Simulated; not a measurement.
# H₂Br (doublet): one geometry, many settings at distance H1–H2 along a hydrogen transfer = 0.926 Å

What do other methods and options give for H₂Br (doublet) at this geometry, and how long do they take?

The runs use an electronic-structure code, Gaussian basis; the settings change from run to run.

7 further runs of the same task are left out: 6 that didn't finish, 1 set aside as unsound or not needed.

**1. What is computed**

The geometry derives from fragments relaxed apart (PBE0/def2-TZVP) and kept rigid, so it is no stationary point. A hydrogen atom is moved between rigid fragments. No spin-orbit coupling is included. 

3 atoms, charge 0, spin multiplicity 2.

Atoms are counted from 1 here; the program's logs count them from 0.

Bond lengths: H2–Br3 1.665 Å.

**2. CCSD on UHF/def2-SVPD**

Input file in.yaml:

```yaml
crystal:
  periodic: [false, false, false]
  atoms:
    - {symbol: H, position_ang: [0.000000, 0.000000, -1.172333]}
    - {symbol: H, position_ang: [0.000000, 0.000000, -0.246333]}
    - {symbol: Br, position_ang: [0.000000, 0.000000, 1.418667]}
basis:
  gaussian: {orbitals: def2-SVPD}
magnetization: {spin_polarized: true, initial_magnetization: 1}
correlation: {method: ccsd, electrons: outside_noble_gas}
accuracy: high
```

Launch:

```
$ dft run in.yaml --threads 1 --pin off --events-out ev --progress --plain --max-ram 2393MiB
```

What it wrote (excerpt; [...] marks lines left out):

```text
Functional definition: HF
  name "HF"
  cite "Fock, Z. Phys. 61, 126 (1930) doi:10.1007/BF01340294"
  parent pbe
[...]
907 factors; integrals over basis functions are off by at most 4.6e-9 eV
[...]
mean field -70019.76677390 eV, -2573.1789678382 hartree, gradient 1.6e-8 eV, S^2 0.795846; 1 other end points of the search recorded, 0 dependent functions left out
determinant -70019.76677390 eV, -2573.1789678382 hartree, with singles and doubles -70024.29018796 eV, -2573.3452002388 hartree
determinant -70018.46918701 eV, -2573.1312823997 hartree, with singles and doubles -70022.94555195 eV, -2573.2957857769 hartree
14 core orbitals not correlated: weight in the atoms' cores, before any rotation towards them, 1.000 or more for the frozen orbitals, at most 0.000 for the correlated occupied ones
reference -70019.76677390 eV, -2573.1789678382 hartree; 5, 4 occupied and 38, 39 virtual orbitals, 907 factors
second order -3.89256546 eV of doubles, -0.00000000 eV of singles
cycle   1  -4.50859335 eV  change   -1.8e-1 eV  update   1.8e-2
[...]
cycle  21  -4.52048461 eV  change   3.0e-10 eV  update  2.9e-10
Total energy: -70024.28725851 eV, -2573.3450925835 hartree
```

Run time: 4.1 s. Hardware: 1 thread of Arm Neoverse V1, shared host.

From the report: ⟨S²⟩ of the determinant 0.796 (pure doublet: 0.75); correlation -4.5205 eV; T1 0.016; largest double amplitude 0.05.

**3. NEVPT4(SD)(1,2)/STO-3G**

Input file in.yaml:

```yaml
crystal:
  periodic: [false, false, false]
  atoms:
    - {symbol: H, position_ang: [0.000000, 0.000000, -1.172333]}
    - {symbol: H, position_ang: [0.000000, 0.000000, -0.246333]}
    - {symbol: Br, position_ang: [0.000000, 0.000000, 1.418667]}
basis:
  gaussian: {orbitals: STO-3G}
magnetization: {spin_polarized: false, initial_magnetization: 1}
correlation: {method: fic_nevpt4_sd, electrons: outside_noble_gas, active_space: {window: {electrons: 1, orbitals: 2}}}
```

Same command.

What it wrote:

```text
Functional definition: HF
  name "HF"
  cite "Fock, Z. Phys. 61, 126 (1930) doi:10.1007/BF01340294"
  parent pbe
  exchange = exact_x
  correlation = 0
197 factors; integrals over basis functions are off by at most 2.9e-5 eV
mean field evaluation 1: about -69271.2052 eV, gradient 7.2e0 eV
mean field evaluation 2: about -69271.2115 eV, gradient 7.2e0 eV
mean field evaluation 4: about -69271.8580 eV, gradient 8.9e-1 eV
mean field evaluation 8: about -69271.8933 eV, gradient 3.7e-5 eV
mean field evaluation 16: about -69271.0350 eV, gradient 5.3e-7 eV
mean field evaluation 32: about -69271.8912 eV, gradient 3.7e-1 eV
mean field -69271.89334495 eV, -2545.6951262513 hartree, gradient 1.1e-6 eV, S^2 0.750000; 7 other end points of the search recorded, 0 dependent functions left out
reference -69271.89334495 eV, -2545.6951262513 hartree; 19, 18 occupied and 1, 2 virtual orbitals, 197 factors
state -69271.89334495 eV, -2545.6951262513 hartree
state -69271.89334495 eV, -2545.6951262513 hartree; corrected -69272.72575230 eV, -2545.7257166571 hartree
Total energy: -69272.72575230 eV, -2545.7257166571 hartree
```

Run time: 0.33 s. Hardware: 1 thread of Arm Neoverse V1, shared host.

From the report: 2 determinants; active occupations 1.00, 0.00.

**4. CCSD/def2-SVP**

Input file in.yaml:

```yaml
crystal:
  periodic: [false, false, false]
  atoms:
    - {symbol: H, position_ang: [0.000000, 0.000000, -1.172333]}
    - {symbol: H, position_ang: [0.000000, 0.000000, -0.246333]}
    - {symbol: Br, position_ang: [0.000000, 0.000000, 1.418667]}
basis:
  gaussian: {orbitals: def2-SVP}
magnetization: {spin_polarized: true, initial_magnetization: 1}
hamiltonian: {xc: {name: PBE}}
correlation: {method: ccsd, electrons: outside_noble_gas}
output: {forces: true}
```

Same command.

What it wrote (excerpt; [...] marks lines left out):

```text
Functional definition: PBE
  name "PBE"
  cite "Perdew, Burke & Ernzerhof, Phys. Rev. Lett. 77, 3865 (1996) doi:10.1103/PhysRevLett.77.3865"
  parent pbe
[...]
409 factors; integrals over basis functions are off by at most 1.4e-3 eV
[...]
mean field -70057.47704235 eV, -2574.5647946429 hartree, gradient 1.4e-6 eV, S^2 0.754568; 5 other end points of the search recorded, 0 dependent functions left out
14 core orbitals not correlated: weight in the atoms' cores, before any rotation towards them, 1.000 or more for the frozen orbitals, at most 0.000 for the correlated occupied ones
reference -70019.23111942 eV, -2573.1592828991 hartree; 5, 4 occupied and 23, 24 virtual orbitals, 409 factors
second order -3.87977994 eV of doubles, -0.16309089 eV of singles
cycle   1  -4.39100199 eV  change   -3.5e-1 eV  update   3.9e-2
[...]
cycle  11  -4.51852167 eV  change    2.4e-7 eV  update   7.5e-7
[...]
Total energy: -70023.74964109 eV, -2573.3253355077 hartree
Atom 0 at     0.000000     0.000000    -1.172333 Å, force     0.000000     0.000000     1.112808 eV/Å
Atom 1 at     0.000000     0.000000    -0.246333 Å, force    -0.000000     0.000000    -1.789582 eV/Å
Atom 2 at     0.000000     0.000000     1.418667 Å, force     0.000000    -0.000000     0.676774 eV/Å
Dipole moment:    -0.000000     0.000000    -0.209081 e Å
```

Run time: 4.2 s. Hardware: 1 thread of Arm Neoverse V1, shared host.

From the report: ⟨S²⟩ of the determinant 0.755 (pure doublet: 0.75); correlation -4.5185 eV; T1 0.016; largest double amplitude 0.08. The orbitals are Kohn-Sham ones, so correlation energy and T1 don't compare with those on Hartree-Fock orbitals.

**5. CISD/6-31G**

Input file in.yaml:

```yaml
crystal:
  periodic: [false, false, false]
  atoms:
    - {symbol: H, position_ang: [0.000000, 0.000000, -1.172333]}
    - {symbol: H, position_ang: [0.000000, 0.000000, -0.246333]}
    - {symbol: Br, position_ang: [0.000000, 0.000000, 1.418667]}
basis:
  gaussian: {orbitals: 6-31G}
magnetization: {spin_polarized: false, initial_magnetization: 1}
correlation: {active_space: {ras: {orbitals: [4, 1, 14], electrons: 9, max_holes: 2, max_particles: 2}, fixed_orbitals: true}}
accuracy: high
output: {forces: true}
```

Launched as before.

What it wrote (excerpt; [...] marks lines left out):

```text
Functional definition: HF
  name "HF"
  cite "Fock, Z. Phys. 61, 126 (1930) doi:10.1007/BF01340294"
  parent pbe
[...]
485 factors; integrals over basis functions are off by at most 4.3e-9 eV
[...]
mean field -70018.02744322 eV, -2573.1150486148 hartree, gradient 4.6e-8 eV, S^2 0.750000; 7 other end points of the search recorded, 0 dependent functions left out
reference -70018.02744322 eV, -2573.1150486148 hartree; 19, 18 occupied and 14, 15 virtual orbitals, 485 factors
state -70019.90898675 eV, -2573.1841940639 hartree
[...]
Total energy: -70019.90898675 eV, -2573.1841940639 hartree
Atom 0 at     0.000000     0.000000    -1.172333 Å, force     0.000000     0.000000     1.330436 eV/Å
Atom 1 at     0.000000     0.000000    -0.246333 Å, force     0.000000    -0.000000    -2.775029 eV/Å
Atom 2 at     0.000000     0.000000     1.418667 Å, force    -0.000000     0.000000     1.444592 eV/Å
Dipole moment:    -0.000000    -0.000000    -0.245787 e Å
```

Run time: 1.9 s. Hardware: 1 thread of Arm Neoverse V1, shared host.

From the report: 2,408 determinants.

**6. NEVPT4(SD)(9,6)/cc-pVDZ**

Input file in.yaml:

```yaml
crystal:
  periodic: [false, false, false]
  atoms:
    - {symbol: H, position_ang: [0.000000, 0.000000, -1.172333]}
    - {symbol: H, position_ang: [0.000000, 0.000000, -0.246333]}
    - {symbol: Br, position_ang: [0.000000, 0.000000, 1.418667]}
basis:
  gaussian: {orbitals: cc-pVDZ}
magnetization: {spin_polarized: false, initial_magnetization: 1}
correlation: {method: fic_nevpt4_sd, electrons: valence, active_space: {window: {electrons: 9, orbitals: 6}}}
```

Same command.

What it wrote:

```text
Functional definition: HF
  name "HF"
  cite "Fock, Z. Phys. 61, 126 (1930) doi:10.1007/BF01340294"
  parent pbe
  exchange = exact_x
  correlation = 0
403 factors; integrals over basis functions are off by at most 1.5e-3 eV
mean field evaluation 1: about -70026.7058 eV, gradient 7.8e0 eV
mean field evaluation 2: about -70026.7226 eV, gradient 7.9e0 eV
mean field evaluation 4: about -70027.1252 eV, gradient 7.2e-1 eV
mean field evaluation 8: about -70027.1348 eV, gradient 2.2e-1 eV
mean field evaluation 16: about -70025.6198 eV, gradient 1.0e1 eV
mean field evaluation 32: about -70026.0716 eV, gradient 4.8e-5 eV
mean field evaluation 64: about -70025.7365 eV, gradient 8.3e0 eV
mean field -70027.13769266 eV, -2573.4498441065 hartree, gradient 1.4e-6 eV, S^2 0.750000; 9 other end points of the search recorded, 0 dependent functions left out
reference -70027.13769266 eV, -2573.4498441065 hartree; 19, 18 occupied and 18, 19 virtual orbitals, 403 factors
state -70027.95268768 eV, -2573.4797946211 hartree
state -70027.95268768 eV, -2573.4797946211 hartree; corrected -70031.90691345 eV, -2573.6251097378 hartree
Total energy: -70031.90691345 eV, -2573.6251097378 hartree
```

Run time: 2 s. Hardware: 1 thread of Arm Neoverse V1, shared host.

From the report: 32 determinants; active occupations 2.00, 2.00, 2.00, 1.96, 1.00, 0.04.

**7. CCSD(T)/cc-pVDZ**

Input file in.yaml:

```yaml
crystal:
  periodic: [false, false, false]
  atoms:
    - {symbol: H, position_ang: [0.000000, 0.000000, -1.172333]}
    - {symbol: H, position_ang: [0.000000, 0.000000, -0.246333]}
    - {symbol: Br, position_ang: [0.000000, 0.000000, 1.418667]}
basis:
  gaussian: {orbitals: cc-pVDZ}
magnetization: {spin_polarized: true, initial_magnetization: 1}
hamiltonian: {xc: {name: PBE}}
correlation: {method: ccsd_t, electrons: outside_noble_gas}
scf: {lower_state_search: off}
output: {forces: true}
```

Same command.

What it wrote (excerpt; [...] marks lines left out):

```text
Functional definition: PBE
  name "PBE"
  cite "Perdew, Burke & Ernzerhof, Phys. Rev. Lett. 77, 3865 (1996) doi:10.1103/PhysRevLett.77.3865"
  parent pbe
[...]
403 factors; integrals over basis functions are off by at most 1.5e-3 eV
[...]
mean field -70065.24705449 eV, -2574.8503373222 hartree, gradient 7.2e-7 eV, S^2 0.754513; 0 other end points of the search recorded, 0 dependent functions left out
14 core orbitals not correlated: weight in the atoms' cores, before any rotation towards them, 1.000 or more for the frozen orbitals, at most 0.000 for the correlated occupied ones
reference -70027.03318635 eV, -2573.4460035706 hartree; 5, 4 occupied and 18, 19 virtual orbitals, 403 factors
second order -3.74714244 eV of doubles, -0.15681214 eV of singles
cycle   1  -4.24856651 eV  change   -3.4e-1 eV  update   3.9e-2
[...]
cycle  11  -4.37317979 eV  change    4.5e-7 eV  update   7.5e-7
perturbative correction -0.06486007 eV, -0.0023835635 hartree
[...]
Total energy: -70031.47122621 eV, -2573.6090985271 hartree
Atom 0 at     0.000000     0.000000    -1.172333 Å, force    -0.000000    -0.000000     1.047234 eV/Å
Atom 1 at     0.000000     0.000000    -0.246333 Å, force    -0.000000     0.000000    -1.734738 eV/Å
Atom 2 at     0.000000     0.000000     1.418667 Å, force    -0.000000    -0.000000     0.687504 eV/Å
Dipole moment:     0.000000    -0.000000    -0.210325 e Å
Checks for a lower state left out: starts, cluster_reference, orbital_swaps, neighbouring_geometries, increment
```

Wall time 2.9 s (1 thread of Arm Neoverse V1, shared host).

From the report: ⟨S²⟩ of the determinant 0.755 (pure doublet: 0.75); correlation -4.4380 eV; T1 0.016; largest double amplitude 0.08. The orbitals are Kohn-Sham ones, so correlation energy and T1 don't compare with those on Hartree-Fock orbitals.

**8. BCCD(T) on ROHF/6-31G**

Input file in.yaml:

```yaml
crystal:
  periodic: [false, false, false]
  atoms:
    - {symbol: H, position_ang: [0.000000, 0.000000, -1.172333]}
    - {symbol: H, position_ang: [0.000000, 0.000000, -0.246333]}
    - {symbol: Br, position_ang: [0.000000, 0.000000, 1.418667]}
basis:
  gaussian: {orbitals: 6-31G}
magnetization: {spin_polarized: false, initial_magnetization: 1}
hamiltonian: {pseudopotentials: {relativity: none}}
correlation: {method: bccd_t, electrons: all}
```

Launched as before.

What it wrote (excerpt; [...] marks lines left out):

```text
Functional definition: HF
  name "HF"
  cite "Fock, Z. Phys. 61, 126 (1930) doi:10.1007/BF01340294"
  parent pbe
[...]
323 factors; integrals over basis functions are off by at most 7.5e-4 eV
[...]
mean field -70018.02729451 eV, -2573.1150431499 hartree, gradient 2.4e-6 eV, S^2 0.750000; 7 other end points of the search recorded, 0 dependent functions left out
[...]
determinant -70018.02729451 eV, -2573.1150431499 hartree, with singles and doubles -70024.60070064 eV, -2573.3566113694 hartree
determinant -70016.95351965 eV, -2573.0755826516 hartree, with singles and doubles -70023.20244140 eV, -2573.3052262899 hartree
reference -70018.02729451 eV, -2573.1150431499 hartree; 19, 18 occupied and 14, 15 virtual orbitals, 323 factors
second order -6.45566304 eV of doubles, -0.11080177 eV of singles
cycle   1  -6.57184344 eV  change    1.6e-3 eV  update   5.8e-3
[...]
cycle   8  -6.56524005 eV  change   -2.0e-5 eV  update   4.5e-6
perturbative correction -0.06514382 eV, -0.0023939914 hartree
Total energy: -70024.65767839 eV, -2573.3587052630 hartree
```

Run time: 3.5 s. Hardware: 1 thread of Arm Neoverse V1, shared host.

From the report: correlation -6.6304 eV; largest double amplitude 0.09.

**9. HF/cc-pVDZ**

Changes to in.yaml since step 8:

```diff
@@ -7,5 +7,5 @@
 basis:
-  gaussian: {orbitals: 6-31G}
+  gaussian: {orbitals: cc-pVDZ}
 magnetization: {spin_polarized: false, initial_magnetization: 1}
-hamiltonian: {pseudopotentials: {relativity: none}}
-correlation: {method: bccd_t, electrons: all}
+hamiltonian: {xc: hf}
+output: {orbitals: {seedname: orbitals}}
```

Same command.

What it wrote:

```text
Functional definition: HF
  name "HF"
  cite "Fock, Z. Phys. 61, 126 (1930) doi:10.1007/BF01340294"
  parent pbe
  exchange = exact_x
  correlation = 0
403 factors; integrals over basis functions are off by at most 1.5e-3 eV
mean field evaluation 1: about -70026.7058 eV, gradient 7.8e0 eV
mean field evaluation 2: about -70026.7226 eV, gradient 7.9e0 eV
mean field evaluation 4: about -70027.1252 eV, gradient 7.2e-1 eV
mean field evaluation 8: about -70027.1348 eV, gradient 2.2e-1 eV
mean field evaluation 16: about -70026.4381 eV, gradient 4.3e0 eV
mean field evaluation 32: about -70026.0838 eV, gradient 3.0e-1 eV
mean field -70027.13769266 eV, -2573.4498441065 hartree, gradient 4.7e-5 eV, S^2 0.750000; 0 other end points of the search recorded, 0 dependent functions left out
reference -70027.13769266 eV, -2573.4498441065 hartree; 19, 18 occupied and 18, 19 virtual orbitals, 403 factors
Total energy: -70027.13769266 eV, -2573.4498441065 hartree
```

It took 0.58 s on 1 thread of Arm Neoverse V1, shared host.

**10. All runs side by side**

Where basis and cores are those of an earlier FCI/6-31G run (-70019.9807 eV), and the state is the same kind, the miss against it is given.

```
                            level         correlated  functions  energy (eV)  from FCI (meV)    time
            CCSD on UHF/def2-SVPD  outside noble gas         57  -70024.2873                   4.1 s
           NEVPT4(SD)(1,2)/STO-3G  outside noble gas         20  -69272.7258                  0.33 s
  CCSD/def2-SVP (on PBE orbitals)  outside noble gas         42  -70023.7496                   4.2 s
                       CISD/6-31G  outside noble gas         33  -70019.9090            71.7   1.9 s
          NEVPT4(SD)(9,6)/cc-pVDZ            valence         37  -70031.9069                     2 s
CCSD(T)/cc-pVDZ (on PBE orbitals)  outside noble gas         37  -70031.4712                   2.9 s
            BCCD(T) on ROHF/6-31G                all         33  -70024.6577                   3.5 s
                       HF/cc-pVDZ                            37  -70027.1377                  0.58 s
```

**11. Results**

```
quantity                                   value
    runs                                       8
quickest          NEVPT4(SD)(1,2)/STO-3G, 0.33 s
 slowest  CCSD/def2-SVP (on PBE orbitals), 4.2 s
```

**Reading.** Total energies in different bases, with other cores or another treatment of relativity can't be set against each other. CCSD/def2-SVP (on PBE orbitals) took 13 times as long as NEVPT4(SD)(1,2)/STO-3G; the jobs differ in more than the method.
